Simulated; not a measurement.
# Nb2O5: scans of the energy surface, part 2 of 4

This session takes Nb2O5 and sets out to break the symmetry and see whether a relaxation comes back.

DFT r2SCAN, scalar-relativistic, plane waves, PAW. The steps go on from the part before.

### Step 5. Relaxing from there

input.yaml reads:

```yaml
crystal:
  lattice:
    - [6.4474698284, -1.9119285147, 0.0076901944]
    - [6.4474698284, 1.9119285147, 0.0076901944]
    - [-0.0535874754, 0.0, 3.982376598]
  atoms:
    - { symbol: Nb, position: [0.9138865619, 0.7675919202, 0.8454698338] }
    - { symbol: Nb, position: [0.0116767857, 0.2774451933, 0.0641820205] }
    - { symbol: O, position: [0.8128649499, 0.8833207847, 0.5972792808] }
    - { symbol: O, position: [0.1462241089, 0.10953667, 0.5381852781] }
    - { symbol: O, position: [-0.0576659368, 0.1371999622, 0.0189583992] }
    - { symbol: O, position: [0.8012264808, 0.5607472428, -0.0552592339] }
    - { symbol: O, position: [0.3717870496, 0.2641582268, 0.9911844215] }
basis:
  ecutwfc: 500
kpoints:
  mp_grid: { grid: [6, 6, 6] }
hamiltonian:
  xc: r2scan
scf:
  occupations: { method: gaussian, width: 0.05 }
output:
  forces: true
  stress: true
  eigenvalues: true
  write_density: true
  write_potential: true
  elf: true
  volumetric_format: npy
relax:
  adjacent_minimum: "off"
  f_tol: 0.01
  max_steps: 80
  cell: { stress_tol: 0.1 }
```

The run is started by

```bash
$ dft run input.yaml --threads 2 --pin off --max-ram 5120MiB --backend cpu --events-out ev --progress --plain --runs-dir out
```

Log:

```text
Warning: RAYON_NUM_THREADS=2 ignored (pool sized by the plan → 2); use --threads N
Engine: dft, x86_64-unknown-linux-gnu
Pseudopotentials: kind: paw
Pseudopotential: Nb, paw, valence charge 13, recommended cutoff 500 eV (meta_gga), Nb.paw
Pseudopotential: O, paw, valence charge 6, recommended cutoff 500 eV (meta_gga), O.paw
Functional definition: r2SCAN
  parameter k0 = 0.174
  parameter k1 = 0.065
  parameter a1 = 4.9479
  exchange = r2scan_x(k0 = k0, k1 = k1, a1 = a1)
  correlation = r2scan_c
Crystal: 7 atoms, lattice volume = 98.184 Å³
Basis set: ecut = 500 eV, 2473 PW (Γ), exchange–correlation on 200×200×120 points (64 copies of the dense FFT grid, shifted against one another)
Bands: 35, of which v1, the nominal top of the filled ones, is band 28 counted from 1 (27 counted from 0)
Symmetry: 1 space group operations
Space group: P1 (ITA 1), of the structure as read, at distance tolerance 4.6e-5 Å
k-points: 112 of 216 (time reversal used)
Non-local potential: Nb, projectors of the file, l = 0: 3, l = 1: 2, l = 2: 2, l = 3: 1
Non-local potential: O, projectors of the file, l = 0: 2, l = 1: 2, l = 2: 1
PAW form: soft (Blöchl's): semilocal exchange-correlation on the pseudo side does not see the compensation charge
PAW frozen core: Nb, regenerated for the run's functional (the file was generated under x = pbe(κ = 0.804, μ = 0.2195149727645171), c = pbe(β = 0.06672455060314922))
PAW frozen core: O, regenerated for the run's functional (the file was generated under x = pbe(κ = 0.804, μ = 0.2195149727645171), c = pbe(β = 0.06672455060314922))
PAW one-centre angular grid: Nb, 590 points (default); XC on 160 Gauss nodes
PAW one-centre angular grid: O, 302 points (default); XC on 160 Gauss nodes
Initial density: superposition of atomic densities (neutral atoms: chi_scale 0, normalization atom), corrected by the library's trained network
Initial wavefunctions: pseudopotential atomic-orbital guess
Functional: x = r2scan, c = r2scan; τ floored in thin density (d = 2e-4 eV/Å³)
SCF iter   1: F=—  HF=-11912.262208 eV  |F-HF|=—  |Δ(HF+E_count)|=         —  Δρ=1.43e-1  dr2=1.58e1  dr2_τ=5.95e0  ethr=1.77e-3  ⟨swp⟩=6.1  Hψ=20380  notcnv=0  defer=72
preconditioner: auto → LDOS  [metal: Δε(μ)=0.013 eV  Ē_g=13.891 eV  σ=0.050 eV  W_gap=0.14  n_scr=26 (ndim 8)  ℏωp=23.7 eV  f_vac=0.218  D(μ)=1.44/eV (n_scr^D=4)  β→1.0]
SCF iter   2: F=—  HF=-11912.097399 eV  |F-HF|=—  |Δ(HF+E_count)|=   1.65e-1  Δρ=1.33e-1  dr2=1.25e1  dr2_τ=1.77e0  ethr=1.77e-3  ⟨swp⟩=4.1  Hψ=14008  notcnv=0  defer=187
preconditioner: auto → Resta (q_TF=auto, 2.485 Å⁻¹)  ε∞=4.2  [insulator: Δε(μ)=0.651 eV  Ē_g=13.300 eV  σ=0.050 eV  W_gap=1.00  n_scr=26 (ndim 8)  ℏωp=23.7 eV  f_vac=0.201  D(μ)=0.00/eV (n_scr^D=0)  ε∞_Penn≈4.2  β→0.5]
SCF iter   3: F=—  HF=-11907.788204 eV  |F-HF|=—  |Δ(HF+E_count)|=    4.31e0  Δρ=2.22e-2  dr2=3.61e-1  dr2_τ=6.07e-1  ethr=1.77e-3  ⟨swp⟩=3.2  Hψ=11116  notcnv=0  defer=222
SCF iter   4: F=—  HF=-11907.938990 eV  |F-HF|=—  |Δ(HF+E_count)|=   1.51e-1  Δρ=1.17e-2  dr2=1.33e-1  dr2_τ=2.68e-2  ethr=6.44e-4  ⟨swp⟩=2.1  Hψ=7293  notcnv=0  defer=220
SCF iter   5: F=—  HF=-11907.940329 eV  |F-HF|=—  |Δ(HF+E_count)|=   1.34e-3  Δρ=3.90e-3  dr2=1.50e-2  dr2_τ=1.26e-3  ethr=2.38e-4  ⟨swp⟩=2.7  Hψ=5279  notcnv=0  defer=220
SCF iter   6: F=—  HF=-11907.946275 eV  |F-HF|=—  |Δ(HF+E_count)|=   5.95e-3  Δρ=4.06e-3  dr2=3.23e-2  dr2_τ=2.49e-3  ethr=2.68e-5  ⟨swp⟩=3.2  Hψ=8004  notcnv=0  defer=213
SCF iter   7: F=—  HF=-11907.944239 eV  |F-HF|=—  |Δ(HF+E_count)|=   2.04e-3  Δρ=9.69e-4  dr2=8.83e-4  dr2_τ=1.18e-4  ethr=2.68e-5  ⟨swp⟩=1.8  Hψ=4254  notcnv=0  defer=213
SCF iter   8: F=—  HF=-11907.944655 eV  |F-HF|=—  |Δ(HF+E_count)|=   4.16e-4  Δρ=5.06e-4  dr2=2.65e-4  dr2_τ=3.75e-5  ethr=1.58e-6  ⟨swp⟩=2.0  Hψ=5925  notcnv=0  defer=213
SCF iter   9: F=—  HF=-11907.944705 eV  |F-HF|=—  |Δ(HF+E_count)|=   5.01e-5  Δρ=1.78e-4  dr2=3.60e-5  dr2_τ=3.97e-6  ethr=4.73e-7  ⟨swp⟩=2.0  Hψ=5871  notcnv=0  defer=213
SCF iter  10: F=—  HF=-11907.944866 eV  |F-HF|=—  |Δ(HF+E_count)|=   1.61e-4  Δρ=7.08e-5  dr2=4.96e-6  dr2_τ=7.09e-7  ethr=6.44e-8  ⟨swp⟩=2.0  Hψ=5145  notcnv=0  defer=213
SCF iter  11: F=—  HF=-11907.944869 eV  |F-HF|=—  |Δ(HF+E_count)|=   2.91e-6  Δρ=2.56e-5  dr2=7.10e-7  dr2_τ=8.62e-8  ethr=8.86e-9  ⟨swp⟩=2.0  Hψ=5835  notcnv=0  defer=213
SCF iter  12: F=—  HF=-11907.944870 eV  |F-HF|=—  |Δ(HF+E_count)|=   5.04e-7  Δρ=1.12e-5  dr2=1.03e-7  dr2_τ=1.77e-8  ethr=1.27e-9  ⟨swp⟩=2.0  Hψ=5624  notcnv=0  defer=213
SCF iter  13: F=-11907.944870 eV  HF=-11907.944870 eV  |F-HF|=3.54e-9  |Δ(HF+E_count)|=   1.86e-8  Δρ=4.74e-6  dr2=2.23e-8  dr2_τ=3.47e-9  ethr=1.79e-10  ⟨swp⟩=15.6  Hψ=29012  notcnv=0
SCF 1 converged in 13 iterations: F = -11907.944870 eV  dr2 = 2.23e-8
relax step   1: F+E_penalty+E_count = -11907.94486976 eV  Δ(F+E_penalty+E_count) = +0.000e0 eV  max|allowed force component| = 1.696e2 eV/Å  Δτ_max = 0.0000 Å  P = +232.783 GPa  Ω = 98.184 Å³  (13 SCF iters, dr2 threshold 1.00e-7 eV, accepted)
[... from here on, the SCF cycles and remarks between the steps are left out ...]
relax step   2: F+E_penalty+E_count = -11962.98191559 eV  Δ(F+E_penalty+E_count) = -5.504e1 eV  max|allowed force component| = 2.908e1 eV/Å  Δτ_max = 0.1949 Å  P = +61.687 GPa  Ω = 101.116 Å³  energy of the carried Pulay correction = -6.934e-3 eV  (11 SCF iters, dr2 threshold 7.00e-7 eV, accepted)
relax step   3: F+E_penalty+E_count = -11970.02121065 eV  Δ(F+E_penalty+E_count) = -7.039e0 eV  max|allowed force component| = 1.842e1 eV/Å  Δτ_max = 0.1462 Å  P = +30.595 GPa  Ω = 104.084 Å³  energy of the carried Pulay correction = -1.374e-2 eV  (9 SCF iters, dr2 threshold 7.00e-7 eV, accepted)
relax step   4: F+E_penalty+E_count = -11975.17260509 eV  Δ(F+E_penalty+E_count) = -5.151e0 eV  max|allowed force component| = 6.601e0 eV/Å  Δτ_max = 0.1926 Å  P = +0.583 GPa  Ω = 105.823 Å³  energy of the carried Pulay correction = -1.764e-2 eV  (10 SCF iters, dr2 threshold 7.00e-7 eV, accepted)
relax step   5: F+E_penalty+E_count = -11976.53471307 eV  Δ(F+E_penalty+E_count) = -1.362e0 eV  max|allowed force component| = 2.846e0 eV/Å  Δτ_max = 0.1215 Å  P = -4.218 GPa  Ω = 102.311 Å³  energy of the carried Pulay correction = -9.700e-3 eV  (9 SCF iters, dr2 threshold 7.00e-7 eV, accepted)
relax step   6: F+E_penalty+E_count = -11977.15535478 eV  Δ(F+E_penalty+E_count) = -6.206e-1 eV  max|allowed force component| = 8.061e-1 eV/Å  Δτ_max = 0.2000 Å  P = -0.148 GPa  Ω = 97.925 Å³  energy of the carried Pulay correction = +6.226e-4 eV  (9 SCF iters, dr2 threshold 7.00e-7 eV, accepted)
relax step   7: F+E_penalty+E_count = -11977.31308655 eV  Δ(F+E_penalty+E_count) = -1.577e-1 eV  max|allowed force component| = 5.866e-1 eV/Å  Δτ_max = 0.1740 Å  P = +2.228 GPa  Ω = 97.976 Å³  energy of the carried Pulay correction = +4.993e-4 eV  (9 SCF iters, dr2 threshold 7.00e-7 eV, accepted)
relax step   8: F+E_penalty+E_count = -11977.32814879 eV  Δ(F+E_penalty+E_count) = -1.506e-2 eV  max|allowed force component| = 2.509e-1 eV/Å  Δτ_max = 0.0647 Å  P = -1.316 GPa  Ω = 98.746 Å³  energy of the carried Pulay correction = -1.345e-3 eV  (8 SCF iters, dr2 threshold 7.00e-7 eV, accepted)
relax step   9: F+E_penalty+E_count = -11977.33683605 eV  Δ(F+E_penalty+E_count) = -8.687e-3 eV  max|allowed force component| = 9.699e-2 eV/Å  Δτ_max = 0.0339 Å  P = -0.012 GPa  Ω = 98.401 Å³  energy of the carried Pulay correction = -5.198e-4 eV  (7 SCF iters, dr2 threshold 7.00e-7 eV, accepted)
relax step  10: F+E_penalty+E_count = -11977.33726957 eV  Δ(F+E_penalty+E_count) = -4.335e-4 eV  max|allowed force component| = 1.029e-1 eV/Å  Δτ_max = 0.0091 Å  P = +0.141 GPa  Ω = 98.338 Å³  energy of the carried Pulay correction = -3.693e-4 eV  (6 SCF iters, dr2 threshold 5.88e-7 eV, accepted)
relax step  11: F+E_penalty+E_count = -11977.33745787 eV  Δ(F+E_penalty+E_count) = -1.883e-4 eV  max|allowed force component| = 1.177e-2 eV/Å  Δτ_max = 0.0035 Å  P = -0.060 GPa  Ω = 98.405 Å³  energy of the carried Pulay correction = -5.303e-4 eV  (5 SCF iters, dr2 threshold 6.62e-7 eV, accepted)
relax step  12: F+E_penalty+E_count = -11977.33756846 eV  Δ(F+E_penalty+E_count) = -1.106e-4 eV  max|allowed force component| = 2.074e-3 eV/Å  Δτ_max = 0.0008 Å  P = +0.002 GPa  Ω = 98.373 Å³  energy of the carried Pulay correction = -4.545e-4 eV  (5 SCF iters, dr2 threshold 7.06e-8 eV, accepted)
relax step  13: F+E_penalty+E_count = -11977.33767447 eV  Δ(F+E_penalty+E_count) = -1.060e-4 eV  max|allowed force component| = 2.054e-3 eV/Å  Δτ_max = 0.0000 Å  P = -0.292 GPa  Ω = 98.373 Å³  stress off target by 3.06e-1 GPa  SCF on the basis re-selected at this cell (its energy is not comparable with the rows above)  (5 SCF iters)
relax step  14: F+E_penalty+E_count = -11977.33795266 eV  Δ(F+E_penalty+E_count) = -2.782e-4 eV  max|allowed force component| = 7.350e-3 eV/Å  Δτ_max = 0.0021 Å  P = +0.008 GPa  Ω = 98.182 Å³  energy of the carried Pulay correction = +1.086e-4 eV  (5 SCF iters, dr2 threshold 2.34e-7 eV, accepted)
relax step  15: F+E_penalty+E_count = -11977.33784456 eV  Δ(F+E_penalty+E_count) = +1.081e-4 eV  max|allowed force component| = 7.460e-3 eV/Å  Δτ_max = 0.0000 Å  P = +0.009 GPa  Ω = 98.182 Å³  stress off target by 3.53e-2 GPa  SCF on the basis re-selected at this cell (its energy is not comparable with the rows above)  (6 SCF iters)
basis re-selected at this cell: Δ(F+E_penalty+E_count) = +1.081e-4 eV, ΔP = +0.001 GPa vs the last step (what re-selecting the basis moved, of the pressure what is left beyond the Pulay correction that the steps carried, after the strain that the cell walked since its last selection, with what the two solves' SCF thresholds leave and, on support functions, any second-order correction that the steps lacked; it is no measure of the basis error at this ecutwfc). This SCF's stress stands 3.53e-2 GPa from its target on what of the cell is left free (relax.cell.stress_tol is 1.00e-1 GPa) and its largest allowed force component is 7.46e-3 eV/Å (relax.f_tol is 1.00e-2 eV/Å): within both
SCF converged after 6 iterations
Free energy (F): -11977.337845 eV
Harris-Foulkes:  -11977.337845 eV  (|F-HF|=9.09e-11)
Internal energy: -11977.337845 eV  (E = F + TS)
E sigma→0 (E₀):  -11977.337845 eV
Fermi energy:    7.316271 eV
--- Per-component energies (eV) ---
  E_band       = -533.009344
  E_kinetic    = 1665.230162
  E_local      = -4725.462547  (includes V_loc(G=0)·N_el)
  E_nonlocal   = 464.795917
  E_hartree    = 1697.800849
  E_xc         = -705.720473
  E_vxc        = -1000.937417  (∫ρ·V_xc dr)
  E_paw        = -6976.745966  (= ΣΔE_a)
  E_vpaw       = -396.188279  (= ΣTr[D̂ρ^β])
  E_aug_tail   = 0.005278  (compensation charges beyond the density's cutoff)
  E_vtau       = 63.946162  (kinetic-family band-sum trace: ∫τ·v_τ [+ j·A + Jᵃ·Aᵃ] dr)
  E_ewald      = -3396.696498
  E_core_change = -0.544566  (= ΣΔE_core)
  E_smearing   = -0.000000  (= −TS)
  E_closure    = 0.000000  (closes the sum)
  Σ components = -11977.337845   (vs F -11977.337845, Δ=0.00e0)
--- Forces (eV/Å), atoms counted from 1 ---
  atom   1  Nb    -0.00247175    -0.00194454     0.00223678
  atom   2  Nb    -0.00044545     0.00239698    -0.00610034
  atom   3  O      0.00122712     0.00023702     0.00007000
  atom   4  O     -0.00063325    -0.00086345     0.00350461
  atom   5  O     -0.00057454     0.00018906     0.00061920
  atom   6  O     -0.00456161    -0.00243950     0.00065635
  atom   7  O      0.00745991     0.00242431    -0.00098634
  max |Σ_I F_I| component: 4.27e-7 eV/Å
--- Stress (GPa, compression-positive) ---
        0.015923      -0.001748       0.009855
       -0.001748      -0.019673      -0.001207
        0.009858      -0.001207       0.030188
  P = ⅓ Tr σ = 0.0088 GPa (0.088 kbar)
--- Band table (eV; the first three rows and the last of 112) ---
  k-point 0: bands = ["-50.4755", "-50.4509", "-26.1330", "-25.9595", "-25.9474", "-25.8456", "-25.7728", "-25.7714", "-12.8366", "-12.2729", "-11.5349", "-11.4735", "-11.4345", "1.2973", "1.4148", "1.4774", "3.0831", "3.1173", "3.6187", "3.8656", "3.9742", "4.2319", "4.4744", "4.4781", "4.7344", "4.8628", "4.9958", "5.1898", "8.9242", "9.2708", "9.5594", "10.8162", "11.0534", "11.7274", "11.9182"]
[... 3 lines left out ...]
--- Relaxed structure (13 steps of the walk, 13 accepted, 2 SCFs on fresh bases) ---
  F+E_penalty+E_count = -11977.33784456 eV   max|allowed force component| = 7.460e-3 eV/Å   (the final SCF, on the basis selected at the relaxed cell)
  cell:  # Å, volume = 98.1817 Å³
    - [6.446709840727159, -1.9116551282009386, 0.006925136908512891]
    - [6.4469444276901235, 1.9124462918457794, 0.006945418127401847]
    - [-0.054048488577770976, 1.7834486972432138e-5, 3.982434540470299]
  atoms:
    - { symbol: Nb, position: [0.8536467888650888, 0.8536441688524821, 0.9333690590766922] }
    - { symbol: Nb, position: [0.14640256146804864, 0.14636395187814252, 0.06667365512540036] }
    - { symbol: O, position: [0.851280507648421, 0.8511116325974969, 0.4878546091693343] }
    - { symbol: O, position: [0.14862910206752245, 0.14894708405080034, 0.5121366262736896] }
    - { symbol: O, position: [6.154660698347132e-5, -5.298399676270875e-5, -4.481333636692608e-5] }
    - { symbol: O, position: [0.6847589922557132, 0.6848667223269261, 0.004060972751201073] }
    - { symbol: O, position: [0.31522050108822225, 0.31511942429091455, 0.9959498909400496] }
```

It took 11 min on 2 threads of Intel Xeon Platinum 8259CL at 2.50GHz (Skylake/Cascade Lake), shared host; peak memory 0.99 GiB.

The steps of the relaxation:

| step | E - E(step 1) (eV/cell) | largest force component (eV/Å) | pressure (GPa) | volume (Å³) |
| --- | --- | --- | --- | --- |
| 1 | 0.0000 | 169.6335 | 232.78 | 98.18 |
| 2 | -55.0370 | 29.0752 | 61.69 | 101.12 |
| 3 | -62.0763 | 18.4182 | 30.60 | 104.08 |
| 4 | -67.2277 | 6.6006 | 0.58 | 105.82 |
| 5 | -68.5898 | 2.8456 | -4.22 | 102.31 |
| 6 | -69.2105 | 0.8061 | -0.15 | 97.92 |
| 7 | -69.3682 | 0.5866 | 2.23 | 97.98 |
| 8 | -69.3833 | 0.2509 | -1.32 | 98.75 |
| 9 | -69.3920 | 0.0970 | -0.01 | 98.40 |
| 10 | -69.3924 | 0.1029 | 0.14 | 98.34 |
| 11 | -69.3926 | 0.0118 | -0.06 | 98.41 |
| 12 | -69.3927 | 0.0021 | 0.00 | 98.37 |
| 13 | -69.3928 | 0.0021 | -0.29 | 98.37 |
| 14 | -69.3931 | 0.0073 | 0.01 | 98.18 |
| 15 | -69.3930 | 0.0075 | 0.01 | 98.18 |

Step 1 is the start. Steps 13, 15 each repeat the geometry before them on a plane-wave basis chosen anew, so the energy can jump there without any move.

|  | before | after | change |
| --- | --- | --- | --- |
| a (Å) | 6.725 | 6.724 | 0.0 % |
| b (Å) | 6.725 | 6.725 | 0.0 % |
| c (Å) | 3.983 | 3.983 | 0.0 % |
| α (°) | 90.67 | 90.69 | 0.0 % |
| β (°) | 90.67 | 90.69 | 0.0 % |
| volume (Å³/atom) | 14.03 | 14.03 | 0.0 % |
| shortest distance (Å) | 1.077 | 1.774 | +64.7 % |
| space group (0.01 Å) | P1 | C2/m | changed |

The maps below are laid out on this run's own conventional cell (a, b, c = 12.894, 3.824, 3.983 Å).

Density in a lattice plane of the grid's cell (edges 12.89 and 3.98 Å, at 0.000 of the third edge), which holds Nb and O.

Values in e/Å³, 6 rows by 12 columns:
```
1.54 0.27 0.77 0.29 1.35 0.05 0.01 0.04 1.16 0.31 4.45 0.96
0.07 0.26 1.70 0.07 0.08 0.02 0.00 0.01 0.06 0.08 1.55 0.33
0.02 0.63 6.48 0.08 0.02 0.01 0.00 0.01 0.02 0.08 6.48 0.63
0.07 0.33 1.55 0.08 0.06 0.01 0.00 0.02 0.08 0.07 1.70 0.26
1.54 0.96 4.45 0.31 1.16 0.04 0.01 0.05 1.35 0.29 0.77 0.27
7.64 1.45 5.13 0.84 6.49 0.09 0.01 0.09 6.49 0.84 5.12 1.46
```
Columns run along the first of these edges and rows up along the second, over one cell in 12 and 6 even steps from the bottom left corner. Atoms in the plane (fractional): Nb at (0.85, 0.93), Nb at (0.15, 0.07), O at (0.85, 0.49), O at (0.15, 0.51), O at (0.00, 1.00), O at (0.68, 0.00), O at (0.32, 1.00).

ELF in the same plane.

Ten even steps from '0' (0.00) to '9' (0.83):
```
981340599710001799358837
204996011000000011046630
018759200000000000295781
203664011000000011069940
973885399710001799504318
294776775930003957767749
```
Columns run along the first of these edges and rows up along the second, over one cell in 24 and 6 even steps from the bottom left corner. Atoms in the plane (fractional): Nb at (0.85, 0.93), Nb at (0.15, 0.07), O at (0.85, 0.49), O at (0.15, 0.51), O at (0.00, 1.00), O at (0.68, 0.00), O at (0.32, 1.00).

Both are smooth fields of the valence electrons: close to the nuclei they are not physical.

Outside the cores ELF peaks at 0.86 in the shell around O, 0.6 Å from O; 0.84 beside O, off the lines to its neighbours, 0.6 Å from O.

(Part 2 of 4 ends here.)
